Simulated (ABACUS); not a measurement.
The system is SiGe.

```xyz
4
Lattice="3.9045 0.0000 0.0000 -1.9522 3.3814 0.0000 0.0000 0.0000 6.4508" Properties=species:S:1:pos:R:3 pbc="T T T"
Ge    0.0000    2.2542    0.0025
Ge    1.9522    1.1271    3.2279
Si    0.0000    2.2542    2.4165
Si    1.9522    1.1271    5.6419
```

The cell comes from a database or a generator and needn't be the stable form of this composition.

| Item | Value |
| --- | --- |
| Program | ABACUS 3.10.1 |
| Task | single point |
| Functional | PBE |
| Potentials or basis | PseudoDojo NC SR 0.4.1 PBE standard |
| Cutoff | 1075 eV |
| Density cutoff | 4299 eV |
| Basis | plane waves |
| k mesh | 8 × 8 × 4 |
| Occupations | fermi-dirac, width 0.05 eV |
| Spin | no spin polarisation |

On this cell: pressure 2.3 GPa; largest force 0.017 eV/Å; band gap on the k mesh 0.45 eV, indirect (least direct gap 0.46 eV).

The same run follows on a disturbed copy (atoms moved at random, drawn with an rms of 0.05 Å):

```
CELL_PARAMETERS angstrom
3.90445 0.00000 0.00000
-1.95223 3.38135 0.00000
0.00000 0.00000 6.45078
ATOMIC_POSITIONS crystal
Ge 0.31957 0.65814 0.99463
Ge 0.65696 0.32874 0.50129
Si 0.34568 0.67279 0.37556
Si 0.68622 0.33975 0.86965
```

**Question.** What does the disturbed cell give?

**Answer.** The energy moves by +33.0 meV/atom; pressure 2.7 GPa; largest force 1.635 eV/Å; band gap on the k mesh 0.24 eV, indirect (least direct gap 0.30 eV).

Forces in eV/Å, atoms in the order of the input:
```
Ge   1.378  0.730  0.492
Ge   0.758  0.412 -0.254
Si  -0.762 -0.424 -0.403
Si  -1.375 -0.718  0.164
```

Stress tensor (GPa, compression positive):
```
3.23 0.70 2.07
0.70 2.58 1.10
2.07 1.10 2.34
```

Caveats: there are fewer bands than atomic start orbitals, so a level may be missed at k points of high symmetry.

A k mesh can miss the band edges.

Of two timed runs behind this (PBE single point; inputs of 4 atoms), the shorter took 30 s of wall time and the longer 1.9 min, on 4 MPI ranks of Intel Xeon Platinum 8259CL (Skylake/Cascade Lake). Launch command: `OMP_NUM_THREADS=1 mpirun -np 4 abacus > log`. The hosts were shared with other jobs, which can slow a run.
